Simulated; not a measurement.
# CoSi2: energy landscapes, part 3 of 4

This session takes CoSi2 and sets out to break the symmetry and see whether a relaxation comes back.

DFT PBE, scalar-relativistic, plane waves, PAW.

## 9. A run with other settings

The input, input.yaml:

```yaml
crystal:
  lattice:
    - [0.0, -1.41816211, -1.41816211]
    - [-1.41816211, 0.0, -1.41816211]
    - [1.41816211, 1.41816211, -2.83632422]
  atoms:
    - { symbol: Co, position: [0.0, 0.0, 0.0] }
    - { symbol: Co, position: [0.5, 0.5, 0.5] }
    - { symbol: Si, position: [0.125, 0.125, 0.625] }
    - { symbol: Si, position: [0.625, 0.625, 0.125] }
    - { symbol: Si, position: [0.375, 0.375, 0.875] }
    - { symbol: Si, position: [0.875, 0.875, 0.375] }
basis:
  ecutwfc: 420
kpoints:
  mp_grid: { grid: [12, 12, 10] }
hamiltonian:
  xc: pbe
scf:
  occupations: { method: gaussian, width: 0.15 }
  max_iter: 75
output:
  forces: true
  eigenvalues: true
  stress: true
```

On the command line:

```
> dft run input.yaml --threads 2 --pin off --max-ram 5120MiB --backend cpu --events-out ev --progress --plain --runs-dir out
```

Standard output:

```text
Warning: crystal.symmetry: narrowed to the stabiliser of the k-point mesh — unitary ops 24 → 8; excluded 16 operations that carry a point of the 12×12×10 mesh (shift [0, 0, 0]) off the mesh (the run samples exactly the mesh kpoints.mp_grid names, as under crystal.symmetry.detect: false, and its converged state has the mesh's symmetry, not the crystal's; ε∞, the Born charges and the force constants of a linear response (`dielectric:` by the response, `phonons.method: dfpt`) are averaged over those of the crystal's operations that the state keeps within a tolerance, where `mesh_tensors`, `unaveraged_element` or `gamma_mean_max_change_ev_ang2` stands beside them; a row that `dielectric.field_direction` solves alone is averaged likewise, with nothing beside; a Γ-centred mesh of equal divisions is mapped onto itself by every operation and keeps the whole group, as does a half-shifted one under kpoints.further_shifts: images)
Warning: RAYON_NUM_THREADS=2 ignored (pool sized by the plan → 2); use --threads N
Engine: dft, x86_64-unknown-linux-gnu
Pseudopotentials: kind: paw
Pseudopotential: Co, paw, valence charge 17, recommended cutoff 420 eV (normal), Co.paw
Pseudopotential: Si, paw, valence charge 4, recommended cutoff 420 eV (normal), Si.paw
Functional definition: PBE
  parameter kappa = 0.804
  parameter beta = 0.06672455060314922
  exchange = pbe_x(kappa = kappa, mu = beta*pi^2/3)
  correlation = pbe_c(beta = beta)
Crystal: 6 atoms, lattice volume = 11.409 Å³
Basis set: ecut = 420 eV, 221 PW (Γ), exchange–correlation on 30×30×48 points (8 copies of the dense FFT grid, shifted against one another)
Bands: 31, of which v1, the nominal top of the filled ones, is band 25 counted from 1 (24 counted from 0)
Symmetry: 8 space group operations
k-points: 398 of 1440
Non-local potential: Co, projectors of the file, l = 0: 3, l = 1: 2, l = 2: 3, l = 3: 1
Non-local potential: Si, projectors of the file, l = 0: 2, l = 1: 2, l = 2: 2
PAW form: soft (Blöchl's): semilocal exchange-correlation on the pseudo side does not see the compensation charge
PAW one-centre angular grid: Co, 590 points (default); XC on 64 Gauss nodes
PAW one-centre angular grid: Si, 110 points (default); XC on 64 Gauss nodes
Initial density: superposition of atomic densities (neutral atoms: chi_scale 0, normalization atom), corrected by the library's trained network
Initial wavefunctions: pseudopotential atomic-orbital guess
Functional: x = pbe(κ = 0.804, μ = 0.2195149727645171), c = pbe(β = 0.06672455060314922)
SCF iter   1: F=—  HF=-12742.508012 eV  |F-HF|=—  |Δ(HF+E_count)|=         —  Δρ=5.39e0  dr2=1.46e3  ethr=1.77e-3  ⟨swp⟩=47.3  Hψ=255351  notcnv=0  defer=141
preconditioner: auto → LDOS  [metal: Δε(μ)=0.005 eV  Ē_g=35.408 eV  σ=0.150 eV  W_gap=0.02  n_scr=2 (ndim 8)  ℏωp=74.6 eV  f_vac=0.327  D(μ)=1.04/eV (n_scr^D=16)  β→1.0]
SCF iter   2: F=—  HF=-12256.277555 eV  |F-HF|=—  |Δ(HF+E_count)|=    4.86e2  Δρ=1.34e0  dr2=5.72e1  ethr=1.77e-3  ⟨swp⟩=30.0  Hψ=171595  notcnv=1  defer=883
preconditioner: auto → none  [metal: Δε(μ)=0.012 eV  Ē_g=32.653 eV  σ=0.150 eV  W_gap=0.04  n_scr=2 (ndim 8)  ℏωp=64.1 eV  f_vac=0.000  D(μ)=0.72/eV (n_scr^D=2)  β→0.5]
SCF iter   3: F=—  HF=-12228.353911 eV  |F-HF|=—  |Δ(HF+E_count)|=    2.79e1  Δρ=2.79e-1  dr2=1.53e0  ethr=1.77e-3  ⟨swp⟩=26.6  Hψ=113992  notcnv=1  defer=778
SCF iter   4: F=—  HF=-12229.315981 eV  |F-HF|=—  |Δ(HF+E_count)|=   9.62e-1  Δρ=7.47e-2  dr2=6.60e-2  ethr=1.77e-3  ⟨swp⟩=13.4  Hψ=51055  notcnv=0  defer=479
SCF iter   5: F=—  HF=-12229.458082 eV  |F-HF|=—  |Δ(HF+E_count)|=   1.42e-1  Δρ=9.01e-3  dr2=3.79e-3  ethr=1.32e-4  ⟨swp⟩=8.4  Hψ=46414  notcnv=0  defer=442
SCF iter   6: F=—  HF=-12229.457913 eV  |F-HF|=—  |Δ(HF+E_count)|=   1.69e-4  Δρ=2.14e-3  dr2=1.11e-4  ethr=7.58e-6  ⟨swp⟩=7.6  Hψ=42574  notcnv=0  defer=415
SCF iter   7: F=—  HF=-12229.458185 eV  |F-HF|=—  |Δ(HF+E_count)|=   2.71e-4  Δρ=8.83e-4  dr2=4.12e-5  ethr=2.22e-7  ⟨swp⟩=8.0  Hψ=50280  notcnv=1  defer=401
SCF iter   8: F=—  HF=-12229.458140 eV  |F-HF|=—  |Δ(HF+E_count)|=   4.50e-5  Δρ=4.00e-4  dr2=8.20e-6  ethr=8.24e-8  ⟨swp⟩=5.1  Hψ=30651  notcnv=0  defer=399
SCF iter   9: F=—  HF=-12229.458141 eV  |F-HF|=—  |Δ(HF+E_count)|=   1.05e-6  Δρ=6.43e-5  dr2=2.11e-7  ethr=1.64e-8  ⟨swp⟩=4.6  Hψ=30755  notcnv=1  defer=393
SCF iter  10: F=-12229.458141 eV  HF=-12229.458141 eV  |F-HF|=2.36e-9  |Δ(HF+E_count)|=   3.30e-7  Δρ=1.15e-5  dr2=4.80e-9  ethr=2.00e-10  ⟨swp⟩=60.3  Hψ=276448  notcnv=0
Error: refused after 10 iterations: one_centre_occupation = 2.10e0 (threshold 2.00e0); read on the Co atom at site 1 (counted from 0), in its partial waves of l = 1. The loop had accepted its state. The figure is how many electrons the atom's PAW partial-wave expansion lays in one spin orbital inside its sphere. Of a state that the partial waves describe, at an atom whose sphere does not reach far into another's, it is at most what a level can hold: about one, and more with the corrected tetrahedra; the threshold leaves room over one. Most likely the run has filled a ghost state, a level that the dataset's projectors bind and the atom lacks (a dataset that is sound under one functional can have one under another), or spheres, of atoms or of an atom and its images, overlap so deeply that the expansion counts electrons twice. The SCF's residuals do not see that, and the energy, the forces and the levels can be wrong by many eV: no result is given. To try: another dataset for the element (`hamiltonian.pseudopotentials`: `source: dft` if the run read another table, another `kind`, or another file under `paw`); where atoms stand so close that spheres overlap deeply, one of a smaller sphere or a norm-conserving one, and a check of the cell and the positions; where they do not, in a run that starts from atoms and not from what this one saved, a damped mixing, which may end on a state that leaves the ghost empty: `scf.mixing.preconditioner: none` with `scf.mixing.beta` at its default or smaller; at another step of the mixing, smaller or larger, or under a restart policy an SCF can converge to a state of higher free energy: the input reference at `scf.mixing.restart` says how to compare two converged runs, both of this deck on this dataset (the refused run is not one); this check reads filled levels alone, so hold a damped run's empty levels and gap against another dataset's. If no spheres overlap deeply and the dataset is of this program's library, report it, with the deck
```

Run time: 19 s. Hardware: 2 threads of Intel Xeon Platinum 8259CL at 2.50GHz (Skylake/Cascade Lake), shared host; peak memory 0.47 GiB.

## 10. Diagnosis

The SCF settled after 10 cycles, but the program rejected the state: the PAW expansion on Co puts 2.1 electrons into one spin orbital, where Pauli's rule allows one and the program refuses over 2. Such a state lies outside what the potentials can describe, so there is no result.

Lengths in ångström are taken as bohr, or scaled as if they were, so every distance is 0.53 of its value. The shortest distance in the input is 1.23 Å, between atoms 1 (Co) and 3 (Si).

Fix: give the lengths in the unit that the input reads.

## 11. The disturbance

Atom 6 moved 0.06 Å. Displacements in the unstrained cell, with the mean shift removed:

```
atom  ux (Å)  uy (Å)  uz (Å)
 Co1  -0.008   0.005   0.003
 Co2  -0.008   0.005   0.003
 Si3  -0.008   0.005   0.003
 Si4  -0.008   0.005   0.003
 Si5  -0.008   0.005   0.003
 Si6   0.041  -0.024  -0.016
```

## 12. The disturbed cell, one point

The input, input.yaml:

```yaml
crystal:
  lattice:
    - [0.0, -2.6799390597, -2.6799390597]
    - [-2.6799390597, 0.0, -2.6799390597]
    - [2.6799390597, 2.6799390597, -5.3598781194]
  atoms:
    - { symbol: Co, position: [-0.0023945614, 0.0024206734, -0.0006274362] }
    - { symbol: Co, position: [0.4976054386, 0.5024206734, 0.4993725638] }
    - { symbol: Si, position: [0.1226054386, 0.1274206734, 0.6243725638] }
    - { symbol: Si, position: [0.6226054386, 0.6274206734, 0.1243725638] }
    - { symbol: Si, position: [0.3726054386, 0.3774206734, 0.8743725638] }
    - { symbol: Si, position: [0.886972807, 0.8628966329, 0.3781371811] }
basis:
  ecutwfc: 420
kpoints:
  mp_grid: { grid: [12, 12, 10] }
hamiltonian:
  xc: pbe
scf:
  occupations: { method: gaussian, width: 0.15 }
output:
  forces: true
  stress: true
  eigenvalues: true
```

On the command line:

```
> dft run input.yaml --threads 2 --pin off --max-ram 5120MiB --backend cpu --events-out ev --progress --plain --runs-dir out
```

Standard output, shortened:

```text
Warning: RAYON_NUM_THREADS=2 ignored (pool sized by the plan → 2); use --threads N
[...]
[... 4 set-up lines as earlier in the session ...]
[...]
Crystal: 6 atoms, lattice volume = 76.990 Å³
[...]
  atom   3  Si     0.08111704    -0.04530393    -0.02530334
  atom   4  Si     0.03627341    -0.04020060    -0.01056257
  atom   5  Si     0.04945893     0.00804684    -0.03621390
  atom   6  Si    -0.46400670     0.26363504     0.21693182
[...]
--- Stress (GPa, compression-positive) ---
        0.132260      -0.449291      -0.544798
       -0.449291       0.110763       0.960414
       -0.544798       0.960414       0.090292
  P = ⅓ Tr σ = 0.1111 GPa (1.111 kbar)
--- Band table (eV; the first three rows and the last of 724) ---
[...]
```

Wall time 76 s (2 threads of Intel Xeon Platinum 8259CL at 2.50GHz (Skylake/Cascade Lake), shared host); peak memory 1.5 GiB.

(Continued in part 4 of 4.)
